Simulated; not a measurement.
# Ta5Ru: a closer look at a trial structure, part 2 of 3

This session takes a relaxed cell of Ta5Ru and sets out to see whether it has a gap, which orbitals make up the states near it and how charge is shared, tighten the relaxation and compute its phonons.

DFT PBE, scalar-relativistic, plane waves, PAW.

## Step 3: A stricter relaxation, on the response runs' mesh and smearing

input.yaml

```yaml
crystal:
  lattice:
    - [3.239655583, 0.0, 0.0]
    - [0.0, 3.239655583, 0.0]
    - [0.0, 0.0, 9.9719361507]
  atoms:
    - { symbol: Ta, position: [0.0, 0.0, 0.1698725153] }
    - { symbol: Ta, position: [0.5, 0.5, 0.3413101244] }
    - { symbol: Ta, position: [0.5, 0.5, 0.6586898756] }
    - { symbol: Ta, position: [0.0, 0.0, 0.8301274847] }
    - { symbol: Ta, position: [0.5, 0.5, 0.0] }
    - { symbol: Ru, position: [0.0, 0.0, 0.5] }
basis:
  ecutwfc: 420
kpoints:
  mp_grid: { grid: [12, 12, 4] }
hamiltonian:
  xc: pbe
scf:
  occupations: { method: fermi_dirac, width: 0.15 }
output:
  forces: true
  stress: true
  eigenvalues: true
relax:
  adjacent_minimum: "off"
  f_tol: 0.001
  max_steps: 60
  cell: { stress_tol: 0.01 }
```

Run with:

```
dft run input.yaml --threads 1 --pin off --max-ram 2560MiB --backend cpu --events-out ev --progress --plain --runs-dir out
```

Output:

```text
Warning: RAYON_NUM_THREADS=1 ignored (pool sized by the plan → 1); use --threads N
band count auto-derived: 50 (N_el = 81.0; filled up to band 41; 49 by the electrons, moments and atoms)
Engine: dft, x86_64-unknown-linux-gnu
Pseudopotentials: kind: paw
Pseudopotential: Ta, paw, valence charge 13, recommended cutoff 420 eV (normal), Ta.paw
Pseudopotential: Ru, paw, valence charge 16, recommended cutoff 420 eV (normal), Ru.paw
Functional definition: PBE
  parameter kappa = 0.804
  parameter beta = 0.06672455060314922
  exchange = pbe_x(kappa = kappa, mu = beta*pi^2/3)
  correlation = pbe_c(beta = beta)
Crystal: 6 atoms, lattice volume = 104.659 Å³
Basis set: ecut = 420 eV, 2073 PW (Γ), exchange–correlation on 48×48×144 points (8 copies of the dense FFT grid, shifted against one another)
Bands: 50, of which v1, the nominal top of the filled ones, is band 41 counted from 1 (40 counted from 0)
Symmetry: 16 space group operations
Space group: P4/mmm (ITA 123), of the structure as read, at distance tolerance 4.7e-5 Å
k-points: 84 of 576
Non-local potential: Ta, projectors of the file, l = 0: 3, l = 1: 2, l = 2: 2, l = 3: 1
Non-local potential: Ru, projectors of the file, l = 0: 3, l = 1: 2, l = 2: 2, l = 3: 1
PAW form: soft (Blöchl's): semilocal exchange-correlation on the pseudo side does not see the compensation charge
PAW one-centre angular grid: Ta, 590 points (default); XC on 64 Gauss nodes
PAW one-centre angular grid: Ru, 590 points (default); XC on 64 Gauss nodes
Initial density: superposition of atomic densities (neutral atoms: chi_scale 0, normalization atom), corrected by the library's trained network
Initial wavefunctions: pseudopotential atomic-orbital guess
Functional: x = pbe(κ = 0.804, μ = 0.2195149727645171), c = pbe(β = 0.06672455060314922)
SCF iter   1: F=—  HF=-55541.281970 eV  |F-HF|=—  |Δ(HF+E_count)|=         —  Δρ=1.09e-2  dr2=1.14e0  ethr=1.77e-3  ⟨swp⟩=4.2  Hψ=13465  notcnv=0
preconditioner: auto → Kerker (q_TF=auto, 2.614 Å⁻¹)  [metal: Δε(μ)=0.013 eV  Ē_g=4.601 eV  σ=0.150 eV  W_gap=0.02  n_scr=28 (ndim 8)  ℏωp=20.9 eV  f_vac=0.000  D(μ)=4.37/eV (n_scr^D=40)]
SCF iter   2: F=—  HF=-55541.243231 eV  |F-HF|=—  |Δ(HF+E_count)|=   3.87e-2  Δρ=5.59e-3  dr2=3.62e-1  ethr=1.41e-3  ⟨swp⟩=1.0  Hψ=4873  notcnv=0
SCF iter   3: F=—  HF=-55541.225473 eV  |F-HF|=—  |Δ(HF+E_count)|=   1.78e-2  Δρ=7.99e-4  dr2=1.35e-3  ethr=4.47e-4  ⟨swp⟩=1.4  Hψ=4238  notcnv=0
SCF iter   4: F=—  HF=-55541.225459 eV  |F-HF|=—  |Δ(HF+E_count)|=   1.39e-5  Δρ=1.62e-4  dr2=1.04e-4  ethr=1.66e-6  ⟨swp⟩=2.0  Hψ=5650  notcnv=0
SCF iter   5: F=—  HF=-55541.225451 eV  |F-HF|=—  |Δ(HF+E_count)|=   7.81e-6  Δρ=3.72e-5  dr2=6.17e-6  ethr=1.29e-7  ⟨swp⟩=1.3  Hψ=4384  notcnv=0
SCF iter   6: F=—  HF=-55541.225446 eV  |F-HF|=—  |Δ(HF+E_count)|=   5.25e-6  Δρ=7.27e-6  dr2=7.28e-8  ethr=1.23e-10  ⟨swp⟩=6.0  Hψ=20169  notcnv=0
SCF iter   7: F=-55541.225446 eV  HF=-55541.225446 eV  |F-HF|=2.31e-9  |Δ(HF+E_count)|=   8.69e-9  Δρ=1.52e-6  dr2=3.76e-9  ethr=8.99e-11  ⟨swp⟩=2.2  Hψ=13574  notcnv=0
SCF 1 converged in 7 iterations: F = -55541.225446 eV  dr2 = 3.76e-9
relax step   1: F+E_penalty+E_count = -55541.22544606 eV  Δ(F+E_penalty+E_count) = +0.000e0 eV  max|allowed force component| = 2.919e-2 eV/Å  Δτ_max = 0.0000 Å  P = +0.244 GPa  Ω = 104.659 Å³  (7 SCF iters, dr2 threshold 1.00e-7 eV, accepted)
Crystal: 6 atoms, lattice volume = 105.241 Å³
Basis set: ecut = 420 eV, 2081 PW (Γ), exchange–correlation on 48×48×144 points (8 copies of the dense FFT grid, shifted against one another)
Initial density: handed on by an earlier stage of this run
Initial wavefunctions: those handed on with the density
iter 1 solved again at ethr=9.40e-5 eV; its pass at ethr=3.10e-3 eV (dr2=7.61e-2 eV) is discarded
SCF iter   1: F=—  HF=-55541.223679 eV  |F-HF|=—  |Δ(HF+E_count)|=         —  Δρ=3.71e-3  dr2=7.99e-2  ethr=9.40e-5  ⟨swp⟩=1.1  Hψ=18691  notcnv=0
preconditioner: auto → Kerker (q_TF=auto, 2.612 Å⁻¹)  [metal: Δε(μ)=0.006 eV  Ē_g=4.586 eV  σ=0.150 eV  W_gap=0.01  n_scr=28 (ndim 8)  ℏωp=20.8 eV  f_vac=0.000  D(μ)=4.85/eV (n_scr^D=48)]
SCF iter   2: F=—  HF=-55541.221406 eV  |F-HF|=—  |Δ(HF+E_count)|=   2.27e-3  Δρ=1.78e-3  dr2=2.51e-2  ethr=9.40e-5  ⟨swp⟩=1.0  Hψ=4200  notcnv=0
SCF iter   3: F=—  HF=-55541.220319 eV  |F-HF|=—  |Δ(HF+E_count)|=   1.09e-3  Δρ=3.01e-4  dr2=5.89e-4  ethr=3.10e-5  ⟨swp⟩=1.0  Hψ=4200  notcnv=0
SCF iter   4: F=—  HF=-55541.220269 eV  |F-HF|=—  |Δ(HF+E_count)|=   4.95e-5  Δρ=6.62e-5  dr2=1.33e-5  ethr=7.28e-7  ⟨swp⟩=1.9  Hψ=4626  notcnv=0
SCF iter   5: F=—  HF=-55541.220264 eV  |F-HF|=—  |Δ(HF+E_count)|=   5.53e-6  Δρ=2.32e-5  dr2=1.00e-6  ethr=1.64e-8  ⟨swp⟩=2.0  Hψ=5849  notcnv=0
SCF iter   6: F=-55541.220264 eV  HF=-55541.220264 eV  |F-HF|=2.87e-8  |Δ(HF+E_count)|=   9.09e-8  Δρ=3.94e-6  dr2=3.37e-8  ethr=6.90e-10  ⟨swp⟩=6.2  Hψ=15264  notcnv=0
the search or the solves at the SCF's close seem to have found levels that the self-consistency loop had missed (the run counts 2). By its estimate they hold 2.11e-11 electrons. The energies and the density leave them out; if the run goes on with those levels, later outputs use occupations computed again with them
SCF 2 converged in 6 iterations: F = -55541.220264 eV  dr2 = 3.37e-8
relax step   2: F+E_penalty+E_count = -55541.22026356 eV  Δ(F+E_penalty+E_count) = +5.182e-3 eV  max|allowed force component| = 1.527e-1 eV/Å  Δτ_max = 0.0080 Å  P = -0.960 GPa  Ω = 105.241 Å³  energy of the carried Pulay correction = -2.180e-4 eV  (6 SCF iters, dr2 threshold 5.59e-7 eV, rejected (line search))
Crystal: 6 atoms, lattice volume = 104.802 Å³
iter 1 solved again at ethr=7.30e-5 eV; its pass at ethr=3.10e-3 eV (dr2=5.92e-2 eV) is discarded
SCF iter   1: F=—  HF=-55541.228426 eV  |F-HF|=—  |Δ(HF+E_count)|=         —  Δρ=2.94e-3  dr2=5.76e-2  ethr=7.30e-5  ⟨swp⟩=1.1  Hψ=17053  notcnv=0
preconditioner: auto → Kerker (q_TF=auto, 2.614 Å⁻¹)  [metal: Δε(μ)=0.002 eV  Ē_g=4.596 eV  σ=0.150 eV  W_gap=0.00  n_scr=28 (ndim 8)  ℏωp=20.8 eV  f_vac=0.000  D(μ)=4.59/eV (n_scr^D=48)]
SCF iter   2: F=—  HF=-55541.227019 eV  |F-HF|=—  |Δ(HF+E_count)|=   1.41e-3  Δρ=1.46e-3  dr2=1.93e-2  ethr=7.11e-5  ⟨swp⟩=1.0  Hψ=4200  notcnv=0
SCF iter   3: F=—  HF=-55541.226197 eV  |F-HF|=—  |Δ(HF+E_count)|=   8.22e-4  Δρ=2.48e-4  dr2=3.24e-4  ethr=2.38e-5  ⟨swp⟩=1.0  Hψ=4200  notcnv=0
SCF iter   4: F=—  HF=-55541.226168 eV  |F-HF|=—  |Δ(HF+E_count)|=   2.92e-5  Δρ=6.00e-5  dr2=1.12e-5  ethr=4.00e-7  ⟨swp⟩=1.8  Hψ=4674  notcnv=0
SCF iter   5: F=—  HF=-55541.226167 eV  |F-HF|=—  |Δ(HF+E_count)|=   1.09e-6  Δρ=1.80e-5  dr2=4.38e-7  ethr=1.38e-8  ⟨swp⟩=2.1  Hψ=7139  notcnv=0
SCF iter   6: F=—  HF=-55541.226164 eV  |F-HF|=—  |Δ(HF+E_count)|=   2.49e-6  Δρ=2.61e-6  dr2=1.12e-8  ethr=5.40e-10  ⟨swp⟩=2.0  Hψ=5788  notcnv=0
SCF iter   7: F=—  HF=-55541.226164 eV  |F-HF|=—  |Δ(HF+E_count)|=   1.85e-9  Δρ=6.06e-7  dr2=4.15e-10  ethr=1.39e-11  ⟨swp⟩=2.0  Hψ=5958  notcnv=0
SCF iter   8: F=—  HF=-55541.226164 eV  |F-HF|=—  |Δ(HF+E_count)|=  5.09e-11  Δρ=1.72e-7  dr2=5.16e-11  ethr=1.00e-12  ⟨swp⟩=2.0  Hψ=6720  notcnv=0
SCF iter   9: F=-55541.226164 eV  HF=-55541.226164 eV  |F-HF|=2.18e-11  |Δ(HF+E_count)|=    0.00e0  Δρ=2.19e-8  dr2=8.52e-13  ethr=1.00e-12  ⟨swp⟩=5.2  Hψ=18322  notcnv=0
the search or the solves at the SCF's close seem to have found levels that the self-consistency loop had missed (the run counts 1). By its estimate they hold 5.57e-11 electrons. The energies and the density leave them out; if the run goes on with those levels, later outputs use occupations computed again with them
SCF 3 converged in 9 iterations: F = -55541.226164 eV  dr2 = 8.52e-13
relax step   3: F+E_penalty+E_count = -55541.22616419 eV  Δ(F+E_penalty+E_count) = -7.181e-4 eV  max|allowed force component| = 3.802e-3 eV/Å  Δτ_max = 0.0010 Å  P = -0.070 GPa  Ω = 104.802 Å³  energy of the carried Pulay correction = -5.346e-5 eV  (9 SCF iters, accepted)
Crystal: 6 atoms, lattice volume = 104.769 Å³
iter 1 solved again at ethr=5.13e-8 eV; its pass at ethr=3.10e-3 eV (dr2=4.16e-5 eV) is discarded
SCF iter   1: F=—  HF=-55541.226191 eV  |F-HF|=—  |Δ(HF+E_count)|=         —  Δρ=1.05e-4  dr2=4.17e-5  ethr=5.13e-8  ⟨swp⟩=1.0  Hψ=14540  notcnv=0
preconditioner: auto → Kerker (q_TF=auto, 2.614 Å⁻¹)  [metal: Δε(μ)=0.006 eV  Ē_g=4.598 eV  σ=0.150 eV  W_gap=0.01  n_scr=28 (ndim 8)  ℏωp=20.8 eV  f_vac=0.000  D(μ)=4.66/eV (n_scr^D=48)]
SCF iter   2: F=—  HF=-55541.226186 eV  |F-HF|=—  |Δ(HF+E_count)|=   4.94e-6  Δρ=4.86e-5  dr2=1.19e-5  ethr=5.13e-8  ⟨swp⟩=1.0  Hψ=4200  notcnv=0
SCF iter   3: F=—  HF=-55541.226185 eV  |F-HF|=—  |Δ(HF+E_count)|=   1.15e-6  Δρ=8.84e-6  dr2=3.89e-7  ethr=1.47e-8  ⟨swp⟩=1.0  Hψ=4200  notcnv=0
SCF iter   4: F=—  HF=-55541.226185 eV  |F-HF|=—  |Δ(HF+E_count)|=   3.63e-8  Δρ=2.49e-6  dr2=1.71e-8  ethr=4.80e-10  ⟨swp⟩=2.0  Hψ=7198  notcnv=0
iter 5 did not close the SCF: its close was put off for the readings that it lacked (scf_convergence_deferred on its scf_iter line)
SCF iter   5: F=-55541.226185 eV  HF=-55541.226185 eV  |F-HF|=3.42e-10  |Δ(HF+E_count)|=  9.02e-10  Δρ=6.25e-7  dr2=5.05e-10  ethr=2.12e-11  ⟨swp⟩=1.9  Hψ=4625  notcnv=0
SCF iter   6: F=-55541.226185 eV  HF=-55541.226185 eV  |F-HF|=7.28e-12  |Δ(HF+E_count)|=  8.00e-11  Δρ=9.99e-8  dr2=1.27e-11  ethr=1.00e-12  ⟨swp⟩=2.0  Hψ=12083  notcnv=0
SCF 4 converged in 6 iterations: F = -55541.226185 eV  dr2 = 1.27e-11
relax step   4: F+E_penalty+E_count = -55541.22618454 eV  Δ(F+E_penalty+E_count) = -2.035e-5 eV  max|allowed force component| = 1.666e-3 eV/Å  Δτ_max = 0.0003 Å  P = -0.003 GPa  Ω = 104.769 Å³  energy of the carried Pulay correction = -4.136e-5 eV  (6 SCF iters, dr2 threshold 1.64e-8 eV, accepted)
Crystal: 6 atoms, lattice volume = 104.768 Å³
iter 1 solved again at ethr=1.23e-8 eV; its pass at ethr=3.10e-3 eV (dr2=9.93e-6 eV) is discarded
SCF iter   1: F=—  HF=-55541.226192 eV  |F-HF|=—  |Δ(HF+E_count)|=         —  Δρ=2.91e-5  dr2=9.87e-6  ethr=1.23e-8  ⟨swp⟩=1.0  Hψ=14536  notcnv=0
SCF iter   2: F=—  HF=-55541.226184 eV  |F-HF|=—  |Δ(HF+E_count)|=   8.32e-6  Δρ=1.55e-5  dr2=3.42e-6  ethr=1.22e-8  ⟨swp⟩=1.0  Hψ=4200  notcnv=0
SCF iter   3: F=—  HF=-55541.226185 eV  |F-HF|=—  |Δ(HF+E_count)|=   1.73e-6  Δρ=2.68e-6  dr2=2.50e-8  ethr=4.22e-9  ⟨swp⟩=1.1  Hψ=4210  notcnv=0
SCF iter   4: F=—  HF=-55541.226185 eV  |F-HF|=—  |Δ(HF+E_count)|=   1.65e-9  Δρ=4.78e-7  dr2=7.75e-10  ethr=3.08e-11  ⟨swp⟩=2.0  Hψ=4881  notcnv=0
iter 5 did not close the SCF: its close was put off for the readings that it lacked (scf_convergence_deferred on its scf_iter line)
SCF iter   5: F=-55541.226185 eV  HF=-55541.226185 eV  |F-HF|=2.91e-11  |Δ(HF+E_count)|=  8.00e-11  Δρ=9.05e-8  dr2=1.82e-11  ethr=1.00e-12  ⟨swp⟩=2.0  Hψ=5585  notcnv=0
SCF iter   6: F=-55541.226185 eV  HF=-55541.226185 eV  |F-HF|=1.46e-11  |Δ(HF+E_count)|=  7.28e-12  Δρ=1.96e-8  dr2=4.64e-13  ethr=1.00e-12  ⟨swp⟩=2.8  Hψ=12643  notcnv=0
SCF 5 converged in 6 iterations: F = -55541.226185 eV  dr2 = 4.64e-13
relax step   5: F+E_penalty+E_count = -55541.22618540 eV  Δ(F+E_penalty+E_count) = -8.578e-7 eV  max|allowed force component| = 1.892e-4 eV/Å  Δτ_max = 0.0001 Å  P = -0.001 GPa  Ω = 104.768 Å³  energy of the carried Pulay correction = -4.085e-5 eV  (6 SCF iters, dr2 threshold 1.73e-10 eV, accepted)
Initial wavefunctions: pseudopotential atomic-orbital guess (no wavefunctions were taken with the density)
iter 1 solved again at ethr=1.08e-7 eV; its pass at ethr=3.10e-3 eV (dr2=8.76e-5 eV) is discarded
SCF iter   1: F=—  HF=-55541.226212 eV  |F-HF|=—  |Δ(HF+E_count)|=         —  Δρ=1.07e-4  dr2=2.54e-7  ethr=1.08e-7  ⟨swp⟩=3.7  Hψ=25746  notcnv=0
SCF iter   2: F=—  HF=-55541.226226 eV  |F-HF|=—  |Δ(HF+E_count)|=   1.42e-5  Δρ=5.44e-5  dr2=6.54e-8  ethr=3.14e-10  ⟨swp⟩=2.4  Hψ=5294  notcnv=0
SCF iter   3: F=—  HF=-55541.226232 eV  |F-HF|=—  |Δ(HF+E_count)|=   5.70e-6  Δρ=7.72e-7  dr2=3.56e-10  ethr=8.07e-11  ⟨swp⟩=1.0  Hψ=4206  notcnv=0
SCF iter   4: F=—  HF=-55541.226232 eV  |F-HF|=—  |Δ(HF+E_count)|=  6.91e-10  Δρ=1.83e-7  dr2=5.06e-11  ethr=1.00e-12  ⟨swp⟩=2.0  Hψ=6302  notcnv=0
iter 5 did not close the SCF: its close was put off for the readings that it lacked (scf_convergence_deferred on its scf_iter line)
SCF iter   5: F=-55541.226232 eV  HF=-55541.226232 eV  |F-HF|=7.28e-12  |Δ(HF+E_count)|=    0.00e0  Δρ=2.90e-8  dr2=1.28e-12  ethr=1.00e-12  ⟨swp⟩=1.0  Hψ=4200  notcnv=0
iter 6 did not close the SCF: its close was put off for the readings that it lacked (scf_convergence_deferred on its scf_iter line)
SCF iter   6: F=-55541.226232 eV  HF=-55541.226232 eV  |F-HF|=0.00e0  |Δ(HF+E_count)|=  7.28e-12  Δρ=1.40e-8  dr2=5.66e-13  ethr=1.00e-12  ⟨swp⟩=1.0  Hψ=4200  notcnv=0
iter 7 did not close the SCF: its close was put off for the readings that it lacked (scf_convergence_deferred on its scf_iter line)
SCF iter   7: F=-55541.226232 eV  HF=-55541.226232 eV  |F-HF|=7.28e-12  |Δ(HF+E_count)|=  7.28e-12  Δρ=3.27e-9  dr2=4.33e-14  ethr=1.00e-12  ⟨swp⟩=1.0  Hψ=4200  notcnv=0
iter 8 did not close the SCF: its close was put off for the readings that it lacked (scf_convergence_deferred on its scf_iter line)
SCF iter   8: F=-55541.226232 eV  HF=-55541.226232 eV  |F-HF|=1.46e-11  |Δ(HF+E_count)|=  2.18e-11  Δρ=2.14e-9  dr2=6.97e-15  ethr=1.00e-12  ⟨swp⟩=1.0  Hψ=4200  notcnv=0
SCF iter   9: F=-55541.226232 eV  HF=-55541.226232 eV  |F-HF|=1.46e-11  |Δ(HF+E_count)|=  2.91e-11  Δρ=3.17e-10  dr2=5.54e-17  ethr=1.00e-12  ⟨swp⟩=2.1  Hψ=12183  notcnv=0
SCF 6 converged in 9 iterations: F = -55541.226232 eV  dr2 = 5.54e-17
relax step   6: F+E_penalty+E_count = -55541.22623220 eV  Δ(F+E_penalty+E_count) = -4.680e-5 eV  max|allowed force component| = 1.916e-4 eV/Å  Δτ_max = 0.0000 Å  P = -0.000 GPa  Ω = 104.768 Å³  stress off target by 2.92e-3 GPa  SCF on the basis re-selected at this cell (its energy is not comparable with the rows above)  (9 SCF iters)
basis re-selected at this cell: Δ(F+E_penalty+E_count) = -4.680e-5 eV, ΔP = +0.000 GPa vs the last step (what re-selecting the basis moved, of the pressure what is left beyond the Pulay correction that the steps carried, after the strain that the cell walked since its last selection, with what the two solves' SCF thresholds leave and, on support functions, any second-order correction that the steps lacked; it is no measure of the basis error at this ecutwfc). This SCF's stress stands 2.92e-3 GPa from its target on what of the cell is left free (relax.cell.stress_tol is 1.00e-2 GPa) and its largest allowed force component is 1.92e-4 eV/Å (relax.f_tol is 1.00e-3 eV/Å): within both
SCF converged after 9 iterations
Free energy (F): -55541.226232 eV
Harris-Foulkes:  -55541.226232 eV  (|F-HF|=1.46e-11)
Internal energy: -55540.875651 eV  (E = F + TS)
E sigma→0 (E₀):  -55541.050942 eV
Entropy (-TS):   -0.350581 eV (-58.430 meV/atom)
Fermi energy:    19.273298 eV
--- Per-component energies (eV) ---
  E_band       = -614.995342
  E_kinetic    = 2342.193815
  E_local      = -4377.268717  (includes V_loc(G=0)·N_el)
  E_nonlocal   = 416.111202
  E_hartree    = 1524.809219
  E_xc         = -1282.659464
  E_vxc        = -1259.148607  (∫ρ·V_xc dr)
  E_paw        = -45443.783241  (= ΣΔE_a)
  E_vpaw       = -786.501998  (= ΣTr[D̂ρ^β])
  E_aug_tail   = 0.000524  (compensation charges beyond the density's cutoff)
  E_ewald      = -8720.278990
  E_smearing   = -0.350581  (= −TS)
  E_closure    = 0.000000  (closes the sum)
  Σ components = -55541.226232   (vs F -55541.226232, Δ=0.00e0)
--- Forces (eV/Å), atoms counted from 1 ---
  atom   1  Ta    -0.00000000     0.00000000    -0.00019161
  atom   2  Ta    -0.00000000     0.00000000    -0.00009989
  atom   3  Ta     0.00000000     0.00000000     0.00009989
  atom   4  Ta     0.00000000     0.00000000     0.00019161
  atom   5  Ta    -0.00000000     0.00000000     0.00000000
  atom   6  Ru     0.00000000     0.00000000     0.00000000
  max |Σ_I F_I| component: 2.71e-20 eV/Å
--- Stress (GPa, compression-positive) ---
        0.000836      -0.000000      -0.000000
       -0.000000       0.000836       0.000000
       -0.000000       0.000000      -0.002919
  P = ⅓ Tr σ = -0.0004 GPa (-0.004 kbar)
--- Band table (eV; the first three rows and the last of 84) ---
  k-point 0: bands = ["-53.5366", "-48.4913", "-48.4855", "-47.8259", "-47.7882", "-47.6319", "-23.5168", "-23.5168", "-23.5154", "-15.1745", "-15.0143", "-14.9447", "-14.9447", "-14.9334", "-14.9334", "-14.6021", "-14.4162", "-14.4162", "-14.3813", "-14.1740", "-14.1740", "-13.9571", "-13.8564", "-13.8564", "11.1679", "13.1988", "13.4138", "14.5835", "14.6745", "15.9231", "15.9606", "16.1008", "16.4683", "17.3985", "17.3985", "17.6361", "19.1520", "19.5791", "19.5791", "19.8077", "19.8077", "19.8400", "20.6778", "20.9247", "21.1294", "21.2498", "21.2498", "21.6869", "21.6869", "22.2906"]
  k-point 1: bands = ["-53.5366", "-48.4913", "-48.4856", "-47.8259", "-47.7883", "-47.6319", "-23.5168", "-23.5168", "-23.5154", "-15.1719", "-15.0172", "-14.9434", "-14.9434", "-14.9347", "-14.9347", "-14.6089", "-14.4159", "-14.4159", "-14.3704", "-14.1742", "-14.1742", "-13.9609", "-13.8563", "-13.8563", "11.3169", "12.4340", "14.2524", "14.6077", "14.7464", "15.7521", "15.8057", "15.8194", "16.9198", "17.3993", "17.3993", "17.6370", "18.5475", "19.5722", "19.5722", "19.9102", "19.9102", "20.4037", "20.5682", "20.7383", "20.7383", "20.8708", "21.3557", "22.1261", "22.3754", "22.3754"]
  k-point 2: bands = ["-53.5366", "-48.4913", "-48.4856", "-47.8259", "-47.7883", "-47.6319", "-23.5168", "-23.5168", "-23.5153", "-15.1693", "-15.0203", "-14.9415", "-14.9415", "-14.9367", "-14.9367", "-14.6151", "-14.4157", "-14.4157", "-14.3599", "-14.1745", "-14.1745", "-13.9647", "-13.8563", "-13.8563", "11.7246", "11.7802", "14.6348", "14.7817", "15.0327", "15.3380", "15.6175", "15.6626", "17.4002", "17.4002", "17.4554", "17.6379", "17.9258", "19.5671", "19.5671", "20.1309", "20.1309", "20.3287", "20.3287", "20.4962", "20.8217", "20.8443", "21.6106", "21.8905", "22.3147", "23.1239"]
  k-point 83: bands = ["-53.5259", "-48.4697", "-48.4626", "-47.7749", "-47.7720", "-47.6474", "-23.5948", "-23.5948", "-23.4987", "-15.2305", "-15.2305", "-15.1989", "-15.1989", "-15.0657", "-14.8987", "-14.7088", "-14.7088", "-14.4001", "-14.3471", "-14.3471", "-14.3140", "-14.2379", "-13.9356", "-13.9356", "14.4694", "14.8691", "15.2595", "15.3452", "16.0182", "16.0182", "17.0132", "17.0132", "17.2279", "17.5013", "17.5986", "17.5986", "17.6698", "17.6698", "19.1792", "19.5608", "19.7730", "19.7730", "20.0567", "20.0567", "22.1421", "23.6567", "23.7295", "23.8690", "23.8898", "23.9704"]
--- Relaxed structure (5 steps of the walk, 4 accepted, 1 SCFs on fresh bases) ---
  F+E_penalty+E_count = -55541.22623220 eV   max|allowed force component| = 1.916e-4 eV/Å   (the final SCF, on the basis selected at the relaxed cell)
  cell:  # Å, volume = 104.7679 Å³
    - [3.2456256302266926, -1.2929457804135148e-37, 0.0]
    - [-1.2929457804135148e-37, 3.2456256302266926, 0.0]
    - [0.0, 0.0, 9.945612418444727]
  atoms:
    - { symbol: Ta, position: [-9.488409025732788e-37, -7.740703347952816e-38, 0.16977992646492748] }
    - { symbol: Ta, position: [0.5, 0.5, 0.3413717460594841] }
    - { symbol: Ta, position: [0.5, 0.5, 0.658628253940516] }
    - { symbol: Ta, position: [-9.452124478789258e-37, -7.740703347952816e-38, 0.8302200735350727] }
    - { symbol: Ta, position: [0.5, 0.5, -2.265111300229204e-22] }
    - { symbol: Ru, position: [9.071136735882207e-39, 9.675879184941022e-38, 0.5000000000000001] }
```

Wall time 2.6 min (1 thread of Intel Xeon Platinum 8259CL at 2.50GHz (Skylake/Cascade Lake), shared host); peak memory 0.66 GiB.

The steps of the relaxation:

```
step  E - E(step 1) (eV/cell)  largest force component (eV/Å)  pressure (GPa)  volume (Å³)
   1                   0.0000                          0.0292            0.24       104.66
   2                   0.0052                          0.1527           -0.96       105.24
   3                  -0.0007                          0.0038           -0.07       104.80
   4                  -0.0007                          0.0017            0.00       104.77
   5                  -0.0007                          0.0002            0.00       104.77
   6                  -0.0008                          0.0002            0.00       104.77
```

Step 1 is the start. Step 6 repeats the geometry before it on a plane-wave basis chosen anew for that cell, so its energy need not be comparable with the rows above. Step 2 was tried and not accepted.

|  | before | after | change |
| --- | --- | --- | --- |
| a (Å) | 3.240 | 3.246 | +0.2 % |
| b (Å) | 3.240 | 3.246 | +0.2 % |
| c (Å) | 9.972 | 9.946 | -0.3 % |
| volume (Å³/atom) | 17.44 | 17.46 | +0.1 % |
| shortest distance (Å) | 2.784 | 2.785 | 0.0 % |
| space group (0.01 Å) | P4/mmm | P4/mmm | same |

Forces and stress were held to the start's 16 operations: a distortion of lower symmetry was not tested.

(Part 2 of 3 ends here.)
